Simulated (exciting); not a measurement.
# HfN (Fm-3m) in exciting: further runs

The runs below take HfN through band structure, with PBE.

Program: exciting sodium. These are calculated values, not measurements. Logs are shortened: lines on timing, memory, paths and dates and some standing lists are left out, and cuts for length are marked.

## Step 1: The crystal as given

The structure is cubic, space group Fm-3m (No. 225). Conventional cell: a = 4.512 Å, b = 4.512 Å, c = 4.512 Å, α = 90.00°, β = 90.00°, γ = 90.00°. Around Hf (site symmetry m-3m) lie 6 N at 2.26 Å. Around N (site symmetry m-3m) lie 6 Hf at 2.26 Å.

## Step 2: Band structure, PBE

input.xml reads:

```xml
<input>
  <title>HfN</title>
  <structure speciespath="./" tshift="false">
    <crystal scale="1">
      <basevect>0.000000000000 4.263222137156 4.263222137156</basevect>
      <basevect>4.263222137156 0.000000000000 4.263222137156</basevect>
      <basevect>4.263222137156 4.263222137156 0.000000000000</basevect>
    </crystal>
    <species speciesfile="Hf.xml" rmt="2.3">
      <atom coord="0.000000000000 0.000000000000 0.000000000000"/>
    </species>
    <species speciesfile="N.xml" rmt="1.45">
      <atom coord="0.500000000000 0.500000000000 0.500000000000"/>
    </species>
  </structure>
  <groundstate do="fromscratch" ngridk="10 10 10" rgkmax="7.5" gmaxvr="14" lmaxapw="10" lmaxmat="10" lmaxvr="8" xctype="GGA_PBE" stype="Fermi Dirac" swidth="0.00183747" nempty="14" ValenceRelativity="iora*" epsengy="1e-05" epspot="1e-05" maxscl="60" outputlevel="high"/>
  <properties>
    <bandstructure>
      <plot1d>
        <path steps="80">
          <point coord="0 0 0" label="G"/>
          <point coord="0.5 0 0.5" label="X"/>
          <point coord="0.5 0.25 0.75" label="W"/>
          <point coord="0.375 0.375 0.75" label="K"/>
          <point coord="0 0 0" label="G"/>
          <point coord="0.5 0.5 0.5" label="L"/>
          <point coord="0.625 0.25 0.625" label="U"/>
          <point coord="0.5 0.25 0.75" label="W"/>
          <point coord="0.5 0.5 0.5" label="L"/>
          <point coord="0.375 0.375 0.75" label="K" breakafter="true"/>
          <point coord="0.625 0.25 0.625" label="U"/>
          <point coord="0.5 0 0.5" label="X"/>
        </path>
      </plot1d>
    </bandstructure>
  </properties>
</input>
```

Potentials or basis: all-electron LAPW+lo, shipped species files, valence relativity iora*.

Started as:

```bash
> OMP_NUM_THREADS=1 exciting_smp
```

INFO.OUT:

```text
================================================================================
EXCITING SODIUM started
[... 10 lines left out ...]

 Lattice vectors (cartesian) :
      0.0000000000      4.2632221372      4.2632221372
      4.2632221372      0.0000000000      4.2632221372
      4.2632221372      4.2632221372      0.0000000000

 Reciprocal lattice vectors (cartesian) :
     -0.7369056907      0.7369056907      0.7369056907
      0.7369056907     -0.7369056907      0.7369056907
      0.7369056907      0.7369056907     -0.7369056907

 Unit cell volume                           :     154.9686617726
 Brillouin zone volume                      :       1.6006475800

 Species :    1 (Hf)
     parameters loaded from                 :    Hf.xml
     name                                   :    hafnium
     nuclear charge                         :     -72.00000000
     electronic charge                      :      72.00000000
     atomic mass                            :  325367.36570000
     muffin-tin radius                      :       2.30000000
     # of radial points in muffin-tin       :     450

     atomic positions (lattice) :
       1 :   0.00000000  0.00000000  0.00000000

 Species :    2 (N)
     parameters loaded from                 :    N.xml
     name                                   :    nitrogen
     nuclear charge                         :      -7.00000000
     electronic charge                      :       7.00000000
     atomic mass                            :   25532.72506000
     muffin-tin radius                      :       1.45000000
     # of radial points in muffin-tin       :     250

     atomic positions (lattice) :
       1 :   0.50000000  0.50000000  0.50000000

 Total number of atoms per unit cell        :       2

 Spin treatment                             :    spin-unpolarised

 Number of Bravais lattice symmetries       :      48
 Number of crystal symmetries               :      48

 k-point grid                               :      10   10   10
 Total number of k-points                   :      47
 k-point set is reduced with crystal symmetries

 R^MT_min * |G+k|_max (rgkmax)              :       7.50000000
 Species with R^MT_min                      :       2 (N)
 Maximum |G+k| for APW functions            :       5.17241379
 Maximum |G| for potential and density      :      14.00000000
 Polynomial order for pseudochg. density    :       9

 G-vector grid sizes                        :      27    27    27
 Total number of G-vectors                  :    7239

 Maximum angular momentum used for
     APW functions                          :      10
     computing H and O matrix elements      :      10
     potential and density                  :       8
     inner part of muffin-tin               :       2

 Total nuclear charge                       :     -79.00000000
 Total electronic charge                    :      79.00000000
 Total core charge                          :      48.00000000
 Total valence charge                       :      31.00000000

 Effective Wigner radius, r_s               :       0.77656187

 Number of empty states                     :      14
 Total number of valence states             :      30

 Maximum Hamiltonian size                   :     403
 Maximum number of plane-waves              :     372
 Total number of local-orbitals             :      31

 Exchange-correlation type                  :      20
[... 13 lines left out ...]
* Groundstate module started                                                   *
********************************************************************************
 Output level for this task is set to high

++++++++++++++++++++++++++++++++++++++++++++++++++++++++++++++++++++++++++++++++
[... 5 lines left out ...]
+ SCF iteration number :    1                                                  +
++++++++++++++++++++++++++++++++++++++++++++++++++++++++++++++++++++++++++++++++
 Total energy                               :    -15137.12870723
 _______________________________________________________________
 Fermi energy                               :         0.53345635
 Kinetic energy                             :     16955.42368456
 Coulomb energy                             :    -31775.66154711
 Exchange energy                            :      -312.30970312
 Correlation energy                         :        -4.58114156
 Sum of eigenvalues                         :     -9242.44506199
 Effective potential energy                 :    -26197.86874654
 Coulomb potential energy                   :    -25783.47923763
 xc potential energy                        :      -414.38950891
 Hartree energy                             :      4759.54881578
 Electron-nuclear energy                    :    -35302.57686919
 Nuclear-nuclear energy                     :     -1232.63349370
 Madelung energy                            :    -18883.92192829
 Core-electron kinetic energy               :         0.00000000

 DOS at Fermi energy (states/Ha/cell)       :         9.25043083

 Electron charges :
     core                                   :        48.00000000
     core leakage                           :         0.00002344
     valence                                :        31.00000000
     interstitial                           :         3.97502082
     charge in muffin-tin spheres :
                  atom     1    Hf          :        68.88059056
                  atom     2     N          :         6.14438862
     total charge in muffin-tins            :        75.02497918
     total charge                           :        79.00000000

++++++++++++++++++++++++++++++++++++++++++++++++++++++++++++++++++++++++++++++++
+ SCF iteration number :    2                                                  +
++++++++++++++++++++++++++++++++++++++++++++++++++++++++++++++++++++++++++++++++
 Total energy                               :    -15153.80783525
 _______________________________________________________________
 Fermi energy                               :         0.53951789
 Kinetic energy                             :     16943.92102378
 Coulomb energy                             :    -31780.75849574
 Exchange energy                            :      -312.37402014
 Correlation energy                         :        -4.59634315
 Sum of eigenvalues                         :     -9246.17718258
 Effective potential energy                 :    -26190.09820636
 Coulomb potential energy                   :    -25775.59465973
 xc potential energy                        :      -414.50354663
 Hartree energy                             :      4772.53034231
 Electron-nuclear energy                    :    -35320.65534435
 Nuclear-nuclear energy                     :     -1232.63349370
 Madelung energy                            :    -18892.96116587
 Core-electron kinetic energy               :         0.00000000
[... 647 lines left out ...]
++++++++++++++++++++++++++++++++++++++++++++++++++++++++++++++++++++++++++++++++
+ SCF iteration number :   20                                                  +
++++++++++++++++++++++++++++++++++++++++++++++++++++++++++++++++++++++++++++++++
 Total energy                               :    -15152.71876420
 _______________________________________________________________
 Fermi energy                               :         0.56260820
 Kinetic energy                             :     16943.63219792
 Coulomb energy                             :    -31779.44278930
 Exchange energy                            :      -312.30865083
 Correlation energy                         :        -4.59952199
 Sum of eigenvalues                         :     -9244.35506793
 Effective potential energy                 :    -26187.98726585
 Coulomb potential energy                   :    -25773.56409431
 xc potential energy                        :      -414.42317154
 Hartree energy                             :      4773.24520129
 Electron-nuclear energy                    :    -35320.05449689
 Nuclear-nuclear energy                     :     -1232.63349370
 Madelung energy                            :    -18892.66074214
 Core-electron kinetic energy               :         0.00000000

 DOS at Fermi energy (states/Ha/cell)       :        22.21309719

 Electron charges :
     core                                   :        48.00000000
     core leakage                           :         0.00002300
     valence                                :        31.00000000
     interstitial                           :         4.22109710
     charge in muffin-tin spheres :
                  atom     1    Hf          :        69.29457512
                  atom     2     N          :         5.48432778
     total charge in muffin-tins            :        74.77890290
     total charge                           :        79.00000000

 RMS change in effective potential (target) :  0.501564E-07  ( 0.100000E-04)
 Absolute change in total energy   (target) :  0.131069E-05  ( 0.100000E-04)
 Charge distance                   (target) :  0.756010E-09  ( 0.100000E-04)

++++++++++++++++++++++++++++++++++++++++++++++++++++++++++++++++++++++++++++++++
| Convergency criteria checked for the last 2 iterations                       +
| Convergence targets achieved. Performing final SCF iteration                 +
++++++++++++++++++++++++++++++++++++++++++++++++++++++++++++++++++++++++++++++++
 Total energy                               :    -15152.71876505
 _______________________________________________________________
 Fermi energy                               :         0.56260820
 Kinetic energy                             :     16943.63219720
 Coulomb energy                             :    -31779.44278942
 Exchange energy                            :      -312.30865084
 Correlation energy                         :        -4.59952200
 Sum of eigenvalues                         :     -9244.35506810
 Effective potential energy                 :    -26187.98726530
 Coulomb potential energy                   :    -25773.56409375
 xc potential energy                        :      -414.42317156
 Hartree energy                             :      4773.24520197
 Electron-nuclear energy                    :    -35320.05449769
 Nuclear-nuclear energy                     :     -1232.63349370
 Madelung energy                            :    -18892.66074255
 Core-electron kinetic energy               :         0.00000000

 DOS at Fermi energy (states/Ha/cell)       :        22.21309765

 Electron charges :
     core                                   :        48.00000000
     core leakage                           :         0.00002300
     valence                                :        31.00000000
     interstitial                           :         4.22109710
     charge in muffin-tin spheres :
                  atom     1    Hf          :        69.29457513
                  atom     2     N          :         5.48432776
     total charge in muffin-tins            :        74.77890290
     total charge                           :        79.00000000

++++++++++++++++++++++++++++++++++++++++++++++++++++++++++++++++++++++++++++++++
[... 9 lines left out ...]
| EXCITING SODIUM stopped                                                      =
================================================================================
```

Run time: 3.6 min. Hardware: 1 thread of Arm Neoverse V1, shared host; peak memory 0.13 GiB.

Results:

```
Free energy                                       : -412326.4894 eV
Band gap on the k mesh                            : none (metal or under the smearing width)
All electrons inside the program's atomic spheres : Hf 69.29; N 5.48 (radii Hf 2.3, N 1.45 bohr)
```

Levels at the corners of the path, in eV from the Fermi level:
```csv
point,band 14,band 15,band 16,band 17,band 18,band 19
Γ,-2.99,-2.99,-0.41,-0.41,-0.41,1.75
X,-3.89,-3.70,-3.70,4.06,5.50,5.50
W,-5.55,-5.55,1.09,1.09,5.52,5.52
K,-5.60,-5.01,-0.89,3.84,4.43,6.00
Γ,-2.99,-2.99,-0.41,-0.41,-0.41,1.75
L,-6.29,-6.29,3.22,3.66,3.66,4.43
U,-5.60,-5.01,-0.89,3.84,4.43,6.00
W,-5.55,-5.55,1.09,1.09,5.52,5.52
L,-6.29,-6.29,3.22,3.66,3.66,4.43
K,-5.60,-5.01,-0.89,3.84,4.43,6.00
U,-5.60,-5.01,-0.89,3.84,4.43,6.00
X,-3.89,-3.70,-3.70,4.06,5.50,5.50
```

Caveat: the log's total energy holds no entropy term; the free energy is that total less TS from the occupations; spin-orbit coupling is left out, which moves the levels of the heavy elements.

## Step 3: Band structure, PBE, spin-orbit coupling, no magnetisation

Edit input.xml of step 2 so:

```diff
@@ -15,3 +15,5 @@
   </structure>
-  <groundstate do="fromscratch" ngridk="10 10 10" rgkmax="7.5" gmaxvr="14" lmaxapw="10" lmaxmat="10" lmaxvr="8" xctype="GGA_PBE" stype="Fermi Dirac" swidth="0.00183747" nempty="14" ValenceRelativity="iora*" epsengy="1e-05" epspot="1e-05" maxscl="60" outputlevel="high"/>
+  <groundstate do="fromscratch" ngridk="7 7 7" rgkmax="7.5" gmaxvr="14" lmaxapw="10" lmaxmat="10" lmaxvr="8" xctype="GGA_PBE" stype="Fermi Dirac" swidth="0.00183747" nempty="24" ValenceRelativity="iora*" epsengy="1e-05" epspot="1e-05" maxscl="60" outputlevel="high">
+    <spin spinorb="true"/>
+  </groundstate>
   <properties>
@@ -35,2 +37,33 @@
     </bandstructure>
+    <dos nwdos="300" winddos="-0.6 0.5" inttype="tetra" ngrdos="100" nsmdos="0"/>
+    <chargedensityplot>
+      <plot3d>
+        <box grid="16 16 16">
+          <origin coord="0 0 0"/>
+          <point coord="1 0 0"/>
+          <point coord="0 1 0"/>
+          <point coord="0 0 1"/>
+        </box>
+      </plot3d>
+    </chargedensityplot>
+    <elfplot>
+      <plot3d>
+        <box grid="16 16 16">
+          <origin coord="0 0 0"/>
+          <point coord="1 0 0"/>
+          <point coord="0 1 0"/>
+          <point coord="0 0 1"/>
+        </box>
+      </plot3d>
+    </elfplot>
+    <exccplot>
+      <plot3d>
+        <box grid="16 16 16">
+          <origin coord="0 0 0"/>
+          <point coord="1 0 0"/>
+          <point coord="0 1 0"/>
+          <point coord="0 0 1"/>
+        </box>
+      </plot3d>
+    </exccplot>
   </properties>
```

Potentials or basis: all-electron LAPW+lo, shipped species files, valence relativity iora*.

Started as:

```bash
> OMP_NUM_THREADS=1 exciting_smp
```

INFO.OUT:

```text
================================================================================
EXCITING SODIUM started
[... 10 lines left out ...]

 Lattice vectors (cartesian) :
      0.0000000000      4.2632221372      4.2632221372
      4.2632221372      0.0000000000      4.2632221372
      4.2632221372      4.2632221372      0.0000000000

 Reciprocal lattice vectors (cartesian) :
     -0.7369056907      0.7369056907      0.7369056907
      0.7369056907     -0.7369056907      0.7369056907
      0.7369056907      0.7369056907     -0.7369056907

 Unit cell volume                           :     154.9686617726
 Brillouin zone volume                      :       1.6006475800

[... 952 lines left out ...]
| Convergence targets achieved. Performing final SCF iteration                 +
++++++++++++++++++++++++++++++++++++++++++++++++++++++++++++++++++++++++++++++++
 Total energy                               :    -15152.73685026
 _______________________________________________________________
 Fermi energy                               :         0.56887651
 Kinetic energy                             :     16943.55324713
 Coulomb energy                             :    -31779.38657450
 Exchange energy                            :      -312.30395742
 Correlation energy                         :        -4.59956546
 No external B-field energy in total energy
 Sum of eigenvalues                         :     -9244.54471627
 Effective potential energy                 :    -26188.09796340
 Coulomb potential energy                   :    -25773.68082519
 xc potential energy                        :      -414.41713817
 xc effective B-field energy                :        -0.00000004
 External B-field energy                    :         0.00000000
 Hartree energy                             :      4773.07225562
 Electron-nuclear energy                    :    -35319.82533642
[... 17 lines left out ...]
 Moments :
     interstitial                 :     0.00000000    -0.00000000     0.00000000
     moment in muffin-tin spheres :
         atom     1    Hf         :     0.00000000     0.00000000     0.00000000
         atom     2     N         :     0.00000000     0.00000000     0.00000000
     total moment in muffin-tins  :     0.00000000     0.00000000     0.00000000
     total moment                 :     0.00000000    -0.00000000     0.00000000

++++++++++++++++++++++++++++++++++++++++++++++++++++++++++++++++++++++++++++++++
[... 9 lines left out ...]
| EXCITING SODIUM stopped                                                      =
================================================================================
```

stdout:

```text
Info(rhoplot):
 3D spin-dependent density plot written to RHO3D.xml

Info(potplot):
 3D Coulomb potential plot written to VCL3D.xml
 3D exchange-correlation potential plot written to VXC3D.xml

Info(elfplot): 3D ELF plot written to ELF3D.xml

Info(bandstr):
 band structure plot written to BAND.OUT

 Fermi energy is at zero in plot

 Vertex location lines written to BANDLINES.OUT

Info(dos):

   Total density of states written to TDOS.OUT

   Fermi energy is at zero in plot

   DOS units are states/Hartree/unit cell
```

Wall time 4.1 min (1 thread of Arm Neoverse V1, shared host); peak memory 0.18 GiB.

What came out:

```yaml
Band_gap_on_the_k_mesh: none (metal or under the smearing width)
All_electrons_inside_the_program's_atomic_spheres: Hf 69.29; N 5.48 (radii Hf 2.3, N 1.45 bohr)
```

Levels at the corners of the path, in eV from the Fermi level:
```tsv
point	band 29	band 30	band 31	band 32	band 33	band 34	band 35	band 36
Γ	-3.12	-3.12	-0.72	-0.72	-0.72	-0.72	-0.42	-0.42
X	-3.94	-3.94	-3.69	-3.69	3.84	3.84	4.92	4.92
W	-5.43	-5.43	0.83	0.83	0.96	0.96	5.02	5.02
K	-5.13	-5.13	-1.08	-1.08	3.60	3.60	4.21	4.21
Γ	-3.12	-3.12	-0.72	-0.72	-0.72	-0.72	-0.42	-0.42
L	-6.44	-6.44	2.97	2.97	3.37	3.37	3.60	3.60
U	-5.13	-5.13	-1.08	-1.08	3.60	3.60	4.21	4.21
W	-5.43	-5.43	0.83	0.83	0.96	0.96	5.02	5.02
L	-6.44	-6.44	2.97	2.97	3.37	3.37	3.60	3.60
K	-5.13	-5.13	-1.08	-1.08	3.60	3.60	4.21	4.21
U	-5.13	-5.13	-1.08	-1.08	3.60	3.60	4.21	4.21
X	-3.94	-3.94	-3.69	-3.69	3.84	3.84	4.92	4.92
```

States per cell in windows of 1 eV (zero at the Fermi level; states under -8 eV left out):
```tsv
from (eV)	total
-8.0	0.96
-7.0	1.37
-6.0	2.37
-5.0	0.84
-4.0	0.14
-3.0	0.18
-2.0	0.32
-1.0	0.59
0.0	0.72
1.0	0.70
2.0	1.46
3.0	1.77
4.0	1.58
5.0	1.45
6.0	0.74
7.0	0.70
```

Caveat: total energies with spin-orbit coupling aren't reliable in this program, so none is listed and the log's shouldn't be used; the tetrahedron DOS on this energy grid can lose part of the weight of narrow d or f bands.
